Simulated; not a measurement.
# LiZn: a trial structure relaxed

Aim: relax LiZn from this start, structure reported for this formula (Fd-3m, No. 227), and see where it ends.

Computed with an electronic-structure code (DFT PBE, scalar-relativistic, plane waves, PAW, unless a step's input says otherwise).

### 1 The system as given

It takes space group Fd-3m (No. 227, cubic). The conventional cell has a = 6.222 Å, b = 6.222 Å, c = 6.222 Å, α = 90.00°, β = 90.00°, γ = 90.00°. Li (site symmetry -43m) has 4 Li at 2.69 Å and 4 Zn at 2.69 Å as nearest neighbours. Zn (site symmetry -43m) has 4 Li at 2.69 Å and 4 Zn at 2.69 Å as nearest neighbours.

Coordinates:

```
Li Zn
1.0
     0.00000    3.11100    3.11100
     3.11100    0.00000    3.11100
     3.11100    3.11100    0.00000
Li Zn
2 2
Direct
  0.50000 0.50000 0.50000
  0.75000 0.75000 0.75000
  0.00000 0.00000 0.00000
  0.25000 0.25000 0.25000
```

### 2 A first look at the start

input.yaml

```yaml
crystal:
  lattice:
    - [0.0, 3.111, 3.111]
    - [3.111, 0.0, 3.111]
    - [3.111, 3.111, 0.0]
  atoms:
    - { symbol: Li, position: [0.5, 0.5, 0.5] }
    - { symbol: Li, position: [0.75, 0.75, 0.75] }
    - { symbol: Zn, position: [0.0, 0.0, 0.0] }
    - { symbol: Zn, position: [0.25, 0.25, 0.25] }
basis:
  ecutwfc: 420
kpoints:
  mp_grid: { grid: [6, 6, 6] }
hamiltonian:
  xc: pbe
scf:
  occupations: { method: gaussian, width: 0.1 }
  lower_state_search: "off"
output:
  forces: true
  stress: true
  eigenvalues: true
```

On the command line:

```sh
$ dft run input.yaml --threads 1 --pin off --max-ram 2560MiB --backend cpu --events-out ev --progress --plain --runs-dir out
```

What it wrote, cut to the lines that bear on the results:

```text
Warning: RAYON_NUM_THREADS=1 ignored (pool sized by the plan → 1); use --threads N
[...]
Pseudopotentials: kind: paw
Pseudopotential: Li, paw, valence charge 3, recommended cutoff 420 eV (normal), Li.paw
Pseudopotential: Zn, paw, valence charge 12, recommended cutoff 420 eV (normal), Zn.paw
Functional definition: PBE
[...]
Crystal: 4 atoms, lattice volume = 60.219 Å³
Basis set: ecut = 420 eV, 1243 PW (Γ), exchange–correlation on 60×60×60 points (8 copies of the dense FFT grid, shifted against one another)
Bands: 19, of which v1, the nominal top of the filled ones, is band 15 counted from 1 (14 counted from 0)
Symmetry: 48 space group operations
Space group: Fd-3m (ITA 227), of the structure as read, at distance tolerance 3.9e-5 Å
k-points: 16 of 216
[...]
SCF iter   1: F=—  HF=-7048.286201 eV  |F-HF|=—  |Δ(HF+E_count)|=         —  Δρ=1.22e-3  dr2=6.18e-4  ethr=1.77e-3  ⟨swp⟩=5.8  Hψ=1373  notcnv=0
[...]
SCF iter   8: F=-7048.284788 eV  HF=-7048.284788 eV  |F-HF|=1.36e-8  |Δ(HF+E_count)|=   5.16e-8  Δρ=5.61e-6  dr2=1.21e-8  ethr=3.33e-10  ⟨swp⟩=4.9  Hψ=1107  notcnv=0
[...]
SCF converged after 8 iterations
Free energy (F): -7048.284788 eV
[...]
E sigma→0 (E₀):  -7048.276946 eV
Entropy (-TS):   -0.015684 eV (-3.921 meV/atom)
Fermi energy:    6.242854 eV
[...]
--- Forces (eV/Å), atoms counted from 1 ---
  atom   1  Li     0.00000000     0.00000000    -0.00000000
  atom   2  Li    -0.00000000     0.00000000     0.00000000
  atom   3  Zn     0.00000000     0.00000000    -0.00000000
  atom   4  Zn    -0.00000000     0.00000000     0.00000000
[...]
--- Stress (GPa, compression-positive) ---
       -0.993949       0.000000       0.000000
        0.000000      -0.993949       0.000000
       -0.000000      -0.000000      -0.993949
  P = ⅓ Tr σ = -0.9939 GPa (-9.939 kbar)
--- Band table (eV; the first three rows and the last of 16) ---
  k-point 0: bands = ["-39.7499", "-39.7014", "-1.2788", "-0.9484", "-0.9484", "-0.9484", "-0.9324", "-0.9324", "-0.5643", "-0.5643", "-0.5643", "-0.3842", "-0.3842", "9.6575", "9.6575", "9.6575", "9.7850", "9.7850", "9.7850"]
[...]
```

Wall time 1.6 s (1 thread of Arm Neoverse V1, shared host); peak memory 0.3 GiB.

Read-out: pressure -1.0 GPa, largest force 0.00 eV/Å, gap on this mesh none (metal). By this gap the next run takes a mesh of 14×14×14.

### 3 Full relaxation

input.yaml: that of step 2 with these lines changed.

```diff
@@ -13,3 +13,3 @@
 kpoints:
-  mp_grid: { grid: [6, 6, 6] }
+  mp_grid: { grid: [14, 14, 14] }
 hamiltonian:
@@ -18,3 +18,2 @@
   occupations: { method: gaussian, width: 0.1 }
-  lower_state_search: "off"
 output:
@@ -23 +22,6 @@
   eigenvalues: true
+relax:
+  adjacent_minimum: "off"
+  f_tol: 0.01
+  max_steps: 80
+  cell: { stress_tol: 0.05 }
```

On the command line:

```sh
$ dft run input.yaml --threads 1 --pin off --max-ram 2560MiB --backend cpu --events-out ev --progress --plain --runs-dir out
```

What it wrote, cut to the lines that bear on the results:

```text
Warning: RAYON_NUM_THREADS=1 ignored (pool sized by the plan → 1); use --threads N
[...]
[... 4 set-up lines as earlier in the session ...]
[...]
Crystal: 4 atoms, lattice volume = 60.219 Å³
Basis set: ecut = 420 eV, 1243 PW (Γ), exchange–correlation on 60×60×60 points (8 copies of the dense FFT grid, shifted against one another)
Bands: 19, of which v1, the nominal top of the filled ones, is band 15 counted from 1 (14 counted from 0)
[... 2 set-up lines as earlier in the session ...]
k-points: 104 of 2744
[...]
SCF iter   1: F=—  HF=-7048.311571 eV  |F-HF|=—  |Δ(HF+E_count)|=         —  Δρ=1.21e-3  dr2=5.90e-4  ethr=1.77e-3  ⟨swp⟩=5.7  Hψ=8921  notcnv=0
[...]
        0.000000       0.000000       0.014038
  P = ⅓ Tr σ = 0.0140 GPa (0.140 kbar)
--- Band table (eV; the first three rows and the last of 104) ---
  k-point 0: bands = ["-39.4342", "-39.3803", "-1.1392", "-0.7371", "-0.7371", "-0.7371", "-0.7205", "-0.7205", "-0.3330", "-0.3330", "-0.3330", "-0.1397", "-0.1397", "9.9841", "9.9841", "9.9841", "10.1074", "10.1074", "10.1074"]
[...]
--- Relaxed structure (3 steps of the walk, 3 accepted, 1 SCFs on fresh bases) ---
  F+E_penalty+E_count = -7048.31633039 eV   max|allowed force component| = 1.430e-16 eV/Å   (the final SCF, on the basis selected at the relaxed cell)
  cell:  # Å, volume = 58.4956 Å³
    - [1.528611609868677e-34, 3.0810425007487052, 3.0810425007487052]
    - [3.0810425007487052, -4.203681927138862e-34, 3.0810425007487052]
    - [3.0810425007487052, 3.0810425007487052, 4.458450528783642e-34]
  atoms:
    - { symbol: Li, position: [0.5, 0.5, 0.5] }
    - { symbol: Li, position: [0.75, 0.75, 0.75] }
    - { symbol: Zn, position: [-7.641657907756324e-35, -9.898687669540903e-35, 2.1764215560065492e-34] }
    - { symbol: Zn, position: [0.25, 0.25, 0.25] }
```

Wall time 36 s (1 thread of Arm Neoverse V1, shared host); peak memory 0.4 GiB.

Step by step:

| step | energy from step 1 (eV/cell) | largest force component (eV/Å) | pressure (GPa) | volume (Å³) |
| --- | --- | --- | --- | --- |
| 1 | 0.0000 | 0.0000 | -1.14 | 60.22 |
| 2 | -0.0062 | 0.0000 | -0.26 | 58.88 |
| 3 | -0.0066 | 0.0000 | 0.01 | 58.50 |
| 4 | -0.0062 | 0.0000 | 0.01 | 58.50 |

Step 1 is the start. Step 4 repeats the geometry before it on a plane-wave basis chosen anew for that cell, so its energy need not be comparable with the rows above.

Lengths and angles in the start's conventional setting:

|  | before | after | change |
| --- | --- | --- | --- |
| a (Å) | 6.222 | 6.162 | -1.0 % |
| b (Å) | 6.222 | 6.162 | -1.0 % |
| c (Å) | 6.222 | 6.162 | -1.0 % |
| volume (Å³/atom) | 15.05 | 14.62 | -2.9 % |
| shortest distance (Å) | 2.694 | 2.668 | -1.0 % |
| space group (0.01 Å) | Fd-3m | Fd-3m | same |

Forces and stress were held to the start's 48 operations: a distortion of lower symmetry was not tested.

### 4 A further run, with the input changed

input.yaml

```yaml
crystal:
  lattice:
    - [0.0, 3.0810425007, 3.0810425007]
    - [3.0810425007, 0.0, 3.0810425007]
    - [3.0810425007, 3.0810425007, 0.0]
  atoms:
    - { symbol: Li, position: [0.5, 0.5, 0.5] }
    - { symbol: Li, position: [0.75, 0.75, 0.75] }
    - { symbol: Zn, position: [0.0, 0.0, 0.0] }
    - { symbol: Zn, position: [0.25, 0.25, 0.25] }
basis:
  ecutwfc: 420
kpoints:
  mp_grid: { grid: [14, 14, 14] }
hamiltonian:
  xc: pbe
scf:
  occupations: { method: gaussian, width: 0.1 }
  max_iter: 50
output:
  forces: true
  eigenvalues: true
  stress: true
accuracy: [1, 2]
```

On the command line:

```sh
$ dft run input.yaml --threads 1 --pin off --max-ram 2560MiB --backend cpu --events-out ev --progress --plain --runs-dir out
```

What it wrote:

```text
Error: YAML parse error: error: line 24 column 11: expected string scalar
  --> <input>:24:11
   |
22 |   eigenvalues: true
23 |   stress: true
24 | accuracy: [1, 2]
   |           ^ expected string scalar
```

Run time: 0.02 s. Hardware: 1 thread of Arm Neoverse V1, shared host; peak memory 0.022 GiB.

### 5 Reading the log

The program refused the input before any cycle. The line that matters: «line 24 column 11: expected string scalar»

Look at the input: accuracy is [1, 2]. The parser can't turn the typed value into what the key holds.

Fix: delete accuracy (the default then holds).

### 6 Results

Formation energies count from the elements, computed with the same settings in runs not shown here.

```
                          quantity                                                                      value
               cell (conventional)  a = 6.162 Å, b = 6.162 Å, c = 6.162 Å, α = 90.00°, β = 90.00°, γ = 90.00°
                       space group                                                            Fd-3m (No. 227)
                            volume                                                              14.62 Å³/atom
                   gap on the mesh                                                               none (metal)
formation energy from the elements                                                             -0.220 eV/atom
```

The space group stayed Fd-3m, and from the first guess the volume went from 15.05 to 14.62 Å³/atom. With -0.22 eV/atom it lies under the elements, which doesn't yet make it stable against other compounds of them.
